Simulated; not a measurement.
# CO on a SiC(100) slab cut from the P6_3mc phase: a line through a two-coordinate scan

One line of a two-coordinate grid on CO on a SiC(100) slab cut from the P6_3mc phase (16 atoms of substrate and one adsorbate in a 2 × 1 cell): tilt of the C17-O18 axis from the surface normal is varied, at azimuth of the C17-O18 axis from the first surface vector = 60°.

Program: an electronic-structure code. Level of theory: DFT PBE, scalar-relativistic, plane waves, PAW. These are calculated values, not measurements.

21 further runs of the same task are left out: 1 that didn't finish, 20 set aside as unsound or not needed. Runs told in other sessions of the task aren't counted.

## (1) The system as given

Symmetry: P1, No. 1, triclinic system. Conventional cell: a = 5.074 Å, b = 6.184 Å, c = 21.469 Å, α = 90.00°, β = 90.00°, γ = 90.00°. Si (site symmetry 1) has 3 C at 1.89 to 1.91 Å in its first shell of neighbours. C (site symmetry 1) has 3 Si at 1.89 to 1.91 Å in its first shell of neighbours. Si (site symmetry 1) is surrounded by 4 C at 1.89 to 1.99 Å. C (site symmetry 1) has 4 Si at 1.89 to 1.98 Å in its first shell of neighbours. Only part of the 18 independent sites is listed.

Structure file:

```
CELL_PARAMETERS angstrom
6.18403 0.00000 0.00000
0.00000 5.07382 0.00000
0.00000 0.00000 21.46869
ATOMIC_POSITIONS crystal
Si 0.00000 0.99544 0.18632
Si 0.50000 0.99544 0.18632
C 0.00000 0.61956 0.18632
C 0.50000 0.61956 0.18632
Si 0.25000 0.49544 0.22789
Si 0.75000 0.49544 0.22789
C 0.25000 0.11956 0.22789
C 0.75000 0.11956 0.22789
Si 0.25000 0.99367 0.31501
Si 0.75000 0.99367 0.31501
C 0.25000 0.62504 0.31534
C 0.75000 0.62504 0.31534
Si 0.00000 0.46505 0.34047
Si 0.50000 0.46505 0.34047
C 0.00000 0.12382 0.34789
C 0.50000 0.12382 0.34789
C 0.91667 0.73797 0.39680
O 0.94094 0.78921 0.44899
```

This is the geometry of the first run shown, built on a cell relaxed beforehand with the same method.

## (2) What is varied

Atoms count from 1 in the order of the input.

CO stands on one site of a rigid substrate at a fixed height and bond length while its axis is turned; the height is held at 1.05 Å.

First coordinate, tilt of the C17-O18 axis from the surface normal: 7 values from 0 to 90 °. Second coordinate, azimuth of the C17-O18 axis from the first surface vector: 12 values from 0 to 330 °, periodic.

Nothing else is relaxed. Points are written as (first, second).

## (3) Grid point (15°, 60°)

The cell repeats along c, and a dipole correction in the vacuum removes the field between the copies.

The input, input.yaml:

```yaml
crystal:
  lattice:
    - [6.1840294415, 0.0, 0.0]
    - [0.0, 5.0738209075, 0.0]
    - [0.0, 0.0, 21.4686852809]
  atoms:
    - { symbol: Si, position: [0.0, 0.9954360492, 0.1863178834] }
    - { symbol: Si, position: [0.5, 0.9954360492, 0.1863178834] }
    - { symbol: C, position: [0.0, 0.6195639508, 0.1863178834] }
    - { symbol: C, position: [0.5, 0.6195639508, 0.1863178834] }
    - { symbol: Si, position: [0.25, 0.4954360492, 0.2278941492] }
    - { symbol: Si, position: [0.75, 0.4954360492, 0.2278941492] }
    - { symbol: C, position: [0.25, 0.1195639508, 0.2278941492] }
    - { symbol: C, position: [0.75, 0.1195639508, 0.2278941492] }
    - { symbol: Si, position: [0.25, 0.9936728878, 0.3150105301] }
    - { symbol: Si, position: [0.75, 0.9936728878, 0.3150105301] }
    - { symbol: C, position: [0.25, 0.6250368238, 0.3153399377] }
    - { symbol: C, position: [0.75, 0.6250368238, 0.3153399377] }
    - { symbol: Si, position: [0.0, 0.4650509809, 0.3404703165] }
    - { symbol: Si, position: [0.5, 0.4650509809, 0.3404703165] }
    - { symbol: C, position: [0.0, 0.1238203066, 0.3478874082] }
    - { symbol: C, position: [0.5, 0.1238203066, 0.3478874082] }
    - { symbol: C, position: [0.9166666667, 0.7379693704, 0.3967958526] }
    - { symbol: O, position: [0.9409412998, 0.7892141604, 0.4489869367] }
basis:
  ecutwfc: 420
kpoints:
  mp_grid: { grid: [5, 5, 1] }
hamiltonian:
  xc: pbe
  pseudopotentials: { kind: paw, paw: { folder: soft_1 } }
scf:
  occupations: { method: gaussian, width: 0.05 }
output:
  forces: true
  eigenvalues: true
efield:
  axis: 3
  dipole_correction: true
  ramp_width: 0.04
```

The run is started by

```console
$ dft run input.yaml --threads 1 --pin off --max-ram 3072MiB --backend cpu --events-out ev --progress --plain --runs-dir out
```

Log (excerpt; [...] marks lines left out):

```text
Warning: RAYON_NUM_THREADS=1 ignored (pool sized by the plan → 1); use --threads N
[...]
Pseudopotentials: kind: paw
Pseudopotential: Si, paw, valence charge 4, recommended cutoff 420 eV (normal), <dir>
Pseudopotential: C, paw, valence charge 4, recommended cutoff 420 eV (normal), <dir>
Pseudopotential: O, paw, valence charge 6, recommended cutoff 420 eV (normal), <dir>
Functional definition: PBE
[...]
Crystal: 18 atoms, lattice volume = 673.616 Å³
Basis set: ecut = 420 eV, 13239 PW (Γ), exchange–correlation on 90×72×288 points (8 copies of the dense FFT grid, shifted against one another)
Bands: 55, of which v1, the nominal top of the filled ones, is band 37 counted from 1 (36 counted from 0)
Symmetry: 1 space group operations
Space group: P1 (ITA 1), of the structure as read, at distance tolerance 8.8e-5 Å
k-points: 13 of 25 (time reversal used)
[...]
SCF iter   1: F=—  HF=-7920.698111 eV  |F-HF|=—  |Δ(HF+E_count)|=         —  Δρ=8.15e-2  dr2=6.54e1  ethr=3.10e-3  p=0.000 e·Å  D=1.31e-8 V/Å  ΔV_dip=-0.00 eV  dr2_dipole=8.49e-2  V_vac-E_F(+/−)=8.02/8.02 eV  ⟨swp⟩=9.4  Hψ=4624  notcnv=0  defer=49
[...]
SCF iter  14: F=-7902.234525 eV  HF=-7902.234525 eV  |F-HF|=2.10e-9  |Δ(HF+E_count)|=   1.80e-8  Δρ=1.20e-6  dr2=8.81e-9  ethr=1.35e-10  p=-0.026 e·Å  D=-6.90e-3 V/Å  ΔV_dip=0.15 eV  dr2_dipole=1.16e-10  V_vac-E_F(+/−)=5.07/4.92 eV  ⟨swp⟩=27.9  Hψ=6542  notcnv=0
[...]
SCF converged after 14 iterations
Free energy (F): -7902.234525 eV
[...]
E sigma→0 (E₀):  -7902.234525 eV
Fermi energy:    -0.902040 eV
Dipole field:    D = -0.006908 V/Å  (p = -0.025717 e·Å, saw-weighted, corrected)
Work function:   Φ+ = 5.0667 eV   Φ− = 4.9184 eV
Levels:          The Fermi level and band energies are counted from a zero that moves with the ramp; work functions are not
[...]
--- Forces (eV/Å), atoms counted from 1 ---
  atom   1  Si     0.03034733    -2.17480329     2.19617386
  atom   2  Si    -0.02485122    -2.19011284     1.82942661
  atom   3  C     -0.06214131     1.18454658     1.49191164
  atom   4  C      0.02954692     1.25855842     1.31642972
  atom   5  Si     0.18796013     0.86754142    -2.56225423
  atom   6  Si    -0.46271493     0.97829074    -2.84879770
  atom   7  C     -0.10126781     0.19189956    -0.87063691
  atom   8  C      0.04021542     0.04784694    -0.94236014
[...]
--- Band table (eV; the first three rows and the last of 13) ---
[...]
```

Wall time 69 s (1 thread of Intel Xeon Platinum 8488C (Sapphire Rapids), shared host); peak memory 0.89 GiB.

Read from this run: gap on the mesh 0.64 eV (a mesh can miss band crossings, so it may be none); dipole along +c -0.026 e·Å per cell.

## (4) Point (30°, 60°)

input.yaml, as its differences from that of step 3:

```diff
@@ -23,3 +23,3 @@
     - { symbol: C, position: [0.9166666667, 0.7379693704, 0.3967958526] }
-    - { symbol: O, position: [0.9409412998, 0.7892141604, 0.4489869367] }
+    - { symbol: O, position: [0.9635616569, 0.8369667027, 0.4435890985] }
 basis:
```

The run is started by

```console
$ dft run input.yaml --threads 1 --pin off --max-ram 3072MiB --backend cpu --events-out ev --progress --plain --runs-dir out
```

Log (excerpt; [...] marks lines left out):

```text
[...]
SCF converged after 11 iterations
Free energy (F): -7901.838735 eV
[...]
E sigma→0 (E₀):  -7901.838735 eV
Fermi energy:    -0.844832 eV
Dipole field:    D = 0.000808 V/Å  (p = 0.003009 e·Å, saw-weighted, corrected)
Work function:   Φ+ = 4.9047 eV   Φ− = 4.9220 eV
Levels:          The Fermi level and band energies are counted from a zero that moves with the ramp; work functions are not
[...]
--- Forces (eV/Å), atoms counted from 1 ---
  atom   1  Si     0.04285699    -2.14558453     2.19305257
  atom   2  Si    -0.02992610    -2.18028486     1.79969152
  atom   3  C     -0.07387260     1.16336938     1.49253718
  atom   4  C      0.02400423     1.22246878     1.31668484
  atom   5  Si     0.17267110     0.83174568    -2.52786167
  atom   6  Si    -0.45175238     0.97464556    -2.85406055
  atom   7  C     -0.09339677     0.18446366    -0.90777853
  atom   8  C      0.04069708     0.04080345    -0.97129973
[...]
--- Band table (eV; the first three rows and the last of 13) ---
[...]
```

Wall time 54 s (1 thread of Intel Xeon Platinum 8488C (Sapphire Rapids), shared host); peak memory 0.9 GiB.

This gives gap on the mesh 0.61 eV (a mesh can miss band crossings, so it may be none).

## (5) The run at (45°, 60°)

input.yaml, as its differences from that of step 4:

```diff
@@ -23,3 +23,3 @@
     - { symbol: C, position: [0.9166666667, 0.7379693704, 0.3967958526] }
-    - { symbol: O, position: [0.9635616569, 0.8369667027, 0.4435890985] }
+    - { symbol: O, position: [0.9829861978, 0.8779727404, 0.4350023779] }
 basis:
```

The run is started by

```console
$ dft run input.yaml --threads 1 --pin off --max-ram 3072MiB --backend cpu --events-out ev --progress --plain --runs-dir out
```

Log (excerpt; [...] marks lines left out):

```text
[...]
SCF converged after 11 iterations
Free energy (F): -7901.194008 eV
[...]
E sigma→0 (E₀):  -7901.194008 eV
Fermi energy:    -0.690290 eV
Dipole field:    D = 0.012760 V/Å  (p = 0.047499 e·Å, saw-weighted, corrected)
Work function:   Φ+ = 4.5943 eV   Φ− = 4.8682 eV
Levels:          The Fermi level and band energies are counted from a zero that moves with the ramp; work functions are not
[...]
--- Forces (eV/Å), atoms counted from 1 ---
  atom   1  Si     0.05772755    -2.11300771     2.17191735
  atom   2  Si    -0.03695706    -2.17425589     1.72071306
  atom   3  C     -0.08066071     1.14643997     1.50045678
  atom   4  C      0.01925071     1.18692682     1.37321735
  atom   5  Si     0.14296663     0.77152984    -2.48154677
  atom   6  Si    -0.37241015     0.92330522    -2.87741609
  atom   7  C     -0.11161934     0.18288030    -0.90536169
  atom   8  C      0.08473744     0.06816679    -0.92693833
[...]
--- Band table (eV; the first three rows and the last of 13) ---
[...]
```

Wall time 67 s (1 thread of Intel Xeon Platinum 8488C (Sapphire Rapids), shared host); peak memory 0.9 GiB.

From the log: gap on the mesh 0.44 eV (a mesh can miss band crossings, so it may be none); dipole along +c 0.047 e·Å per cell.

## (6) Point (60°, 60°)

input.yaml, as its differences from that of step 5:

```diff
@@ -23,3 +23,3 @@
     - { symbol: C, position: [0.9166666667, 0.7379693704, 0.3967958526] }
-    - { symbol: O, position: [0.9829861978, 0.8779727404, 0.4350023779] }
+    - { symbol: O, position: [0.9978911723, 0.9094377797, 0.4238119457] }
 basis:
```

The run is started by

```console
$ dft run input.yaml --threads 1 --pin off --max-ram 3072MiB --backend cpu --events-out ev --progress --plain --runs-dir out
```

Log (excerpt; [...] marks lines left out):

```text
Warning: RAYON_NUM_THREADS=1 ignored (pool sized by the plan → 1); use --threads N
[...]
[... 5 set-up lines as earlier in the session ...]
[...]
Crystal: 18 atoms, lattice volume = 673.616 Å³
Basis set: ecut = 420 eV, 13239 PW (Γ), exchange–correlation on 90×72×288 points (8 copies of the dense FFT grid, shifted against one another)
Bands: 55, of which v1, the nominal top of the filled ones, is band 37 counted from 1 (36 counted from 0)
[... 2 set-up lines as earlier in the session ...]
k-points: 13 of 25 (time reversal used)
[...]
SCF converged after 11 iterations
Free energy (F): -7900.441377 eV
[...]
E sigma→0 (E₀):  -7900.441372 eV
Entropy (-TS):   -0.000009 eV (-0.001 meV/atom)
Fermi energy:    -0.562347 eV
Dipole field:    D = 0.021112 V/Å  (p = 0.078593 e·Å, saw-weighted, corrected)
Work function:   Φ+ = 4.3722 eV   Φ− = 4.8254 eV
Levels:          The Fermi level and band energies are counted from a zero that moves with the ramp; work functions are not
[...]
--- Forces (eV/Å), atoms counted from 1 ---
  atom   1  Si     0.05473802    -2.11102432     2.12673429
  atom   2  Si    -0.04470605    -2.19155216     1.60903232
  atom   3  C     -0.07291802     1.15700408     1.52337269
  atom   4  C      0.04176097     1.20343212     1.48011813
  atom   5  Si     0.11796527     0.74170406    -2.45721150
  atom   6  Si    -0.25866451     0.84515580    -2.97693135
  atom   7  C     -0.15735226     0.19130354    -0.78332577
  atom   8  C      0.19130309     0.14286236    -0.70181781
[...]
--- Band table (eV; the first three rows and the last of 13) ---
[...]
```

Wall time 67 s (1 thread of Intel Xeon Platinum 8488C (Sapphire Rapids), shared host); peak memory 0.89 GiB.

Read from this run: gap on the mesh 0.25 eV (a mesh can miss band crossings, so it may be none); dipole along +c 0.079 e·Å per cell.

## (7) The run at (75°, 60°)

input.yaml, as its differences from that of step 6:

```diff
@@ -23,3 +23,3 @@
     - { symbol: C, position: [0.9166666667, 0.7379693704, 0.3967958526] }
-    - { symbol: O, position: [0.9978911723, 0.9094377797, 0.4238119457] }
+    - { symbol: O, position: [1.007260831, 0.9292175304, 0.4107804115] }
 basis:
```

The run is started by

```console
$ dft run input.yaml --threads 1 --pin off --max-ram 3072MiB --backend cpu --events-out ev --progress --plain --runs-dir out
```

Log (excerpt; [...] marks lines left out):

```text
Warning: RAYON_NUM_THREADS=1 ignored (pool sized by the plan → 1); use --threads N
[...]
[... 5 set-up lines as earlier in the session ...]
[...]
Crystal: 18 atoms, lattice volume = 673.616 Å³
Basis set: ecut = 420 eV, 13239 PW (Γ), exchange–correlation on 90×72×288 points (8 copies of the dense FFT grid, shifted against one another)
Bands: 55, of which v1, the nominal top of the filled ones, is band 37 counted from 1 (36 counted from 0)
[... 2 set-up lines as earlier in the session ...]
k-points: 13 of 25 (time reversal used)
[...]
SCF converged after 11 iterations
Free energy (F): -7899.653252 eV
[...]
E sigma→0 (E₀):  -7899.652640 eV
Entropy (-TS):   -0.001222 eV (-0.068 meV/atom)
Fermi energy:    -0.479562 eV
Dipole field:    D = 0.021842 V/Å  (p = 0.081309 e·Å, saw-weighted, corrected)
Work function:   Φ+ = 4.3169 eV   Φ− = 4.7858 eV
Levels:          The Fermi level and band energies are counted from a zero that moves with the ramp; work functions are not
[...]
--- Forces (eV/Å), atoms counted from 1 ---
  atom   1  Si     0.00383928    -2.11473537     2.02269615
  atom   2  Si    -0.04293185    -2.15350463     1.51776405
  atom   3  C     -0.06754790     1.17428996     1.54496738
  atom   4  C      0.07704106     1.21561627     1.53005880
  atom   5  Si     0.13178988     0.78244353    -2.42775198
  atom   6  Si    -0.14640627     0.75271088    -3.14320160
  atom   7  C     -0.16731505     0.19208993    -0.56168492
  atom   8  C      0.26872662     0.19833835    -0.36418607
[...]
--- Band table (eV; the first three rows and the last of 13) ---
[...]
```

It took 57 s on 1 thread of Intel Xeon Platinum 8488C (Sapphire Rapids), shared host; peak memory 0.88 GiB.

From the log: work function 4.32 eV (top face), 4.79 eV (bottom face); gap on the mesh 0.11 eV, too small against the smearing to count; dipole along +c 0.081 e·Å per cell.

## (8) Point (90°, 60°)

input.yaml, as its differences from that of step 7:

```diff
@@ -23,3 +23,3 @@
     - { symbol: C, position: [0.9166666667, 0.7379693704, 0.3967958526] }
-    - { symbol: O, position: [1.007260831, 0.9292175304, 0.4107804115] }
+    - { symbol: O, position: [1.010456647, 0.935964035, 0.3967958526] }
 basis:
```

The run is started by

```console
$ dft run input.yaml --threads 1 --pin off --max-ram 3072MiB --backend cpu --events-out ev --progress --plain --runs-dir out
```

Log (excerpt; [...] marks lines left out):

```text
[...]
SCF converged after 11 iterations
Free energy (F): -7898.726967 eV
[...]
E sigma→0 (E₀):  -7898.725673 eV
Entropy (-TS):   -0.002588 eV (-0.144 meV/atom)
Fermi energy:    -0.429947 eV
Dipole field:    D = 0.023245 V/Å  (p = 0.086534 e·Å, saw-weighted, corrected)
Work function:   Φ+ = 4.2839 eV   Φ− = 4.7829 eV
Levels:          The Fermi level and band energies are counted from a zero that moves with the ramp; work functions are not
[...]
--- Forces (eV/Å), atoms counted from 1 ---
  atom   1  Si    -0.05779204    -2.15572540     1.87649503
  atom   2  Si    -0.05593941    -2.05791343     1.59540190
  atom   3  C     -0.05488796     1.22539360     1.56661780
  atom   4  C      0.07250094     1.17806550     1.50954392
  atom   5  Si     0.17125855     0.83939782    -2.46820247
  atom   6  Si     0.02078019     0.70560503    -3.28481957
  atom   7  C     -0.02342587     0.19869912    -0.46732545
  atom   8  C      0.20335357     0.17543762    -0.09729342
[...]
--- Band table (eV; the first three rows and the last of 13) ---
[...]
```

Run time: 64 s. Hardware: 1 thread of Intel Xeon Platinum 8488C (Sapphire Rapids), shared host; peak memory 0.87 GiB.

This gives work function 4.28 eV (top face), 4.78 eV (bottom face); gap on the mesh 0.11 eV, too small against the smearing to count; dipole along +c 0.087 e·Å per cell.

## (9) Results

```
tilt of the C17-O18 axis from the surface normal (°)  step  energy (eV)  slope (eV per °)  band gap on the k-mesh (eV)  dipole moment (e·Å)
                                                   0     –         0.00             0.003                         0.65               −0.036
                                                  15     3         0.15             0.018                         0.64               −0.026
                                                  30     4         0.55             0.035                         0.61                0.003
                                                  45     5         1.19             0.049                         0.44                0.048
                                                  60     6         1.94             0.050                         0.25                0.079
                                                  75     7         2.73             0.055                         0.11                0.081
                                                  90     8         3.66             0.085                         0.11                0.086
```

Energies count from the lowest point of the line. Rows without a step come from runs not printed here or follow by symmetry. Slopes come from the forces (and the stress, where the cell changes), not from differences of energies.

**Reading.** Along this line the energy keeps falling to 0°, the edge of the range. The highest point computed, at 90°, lies 3.66 eV above the lowest. This is one cut through a surface in two coordinates; the map's lowest point lies off it.
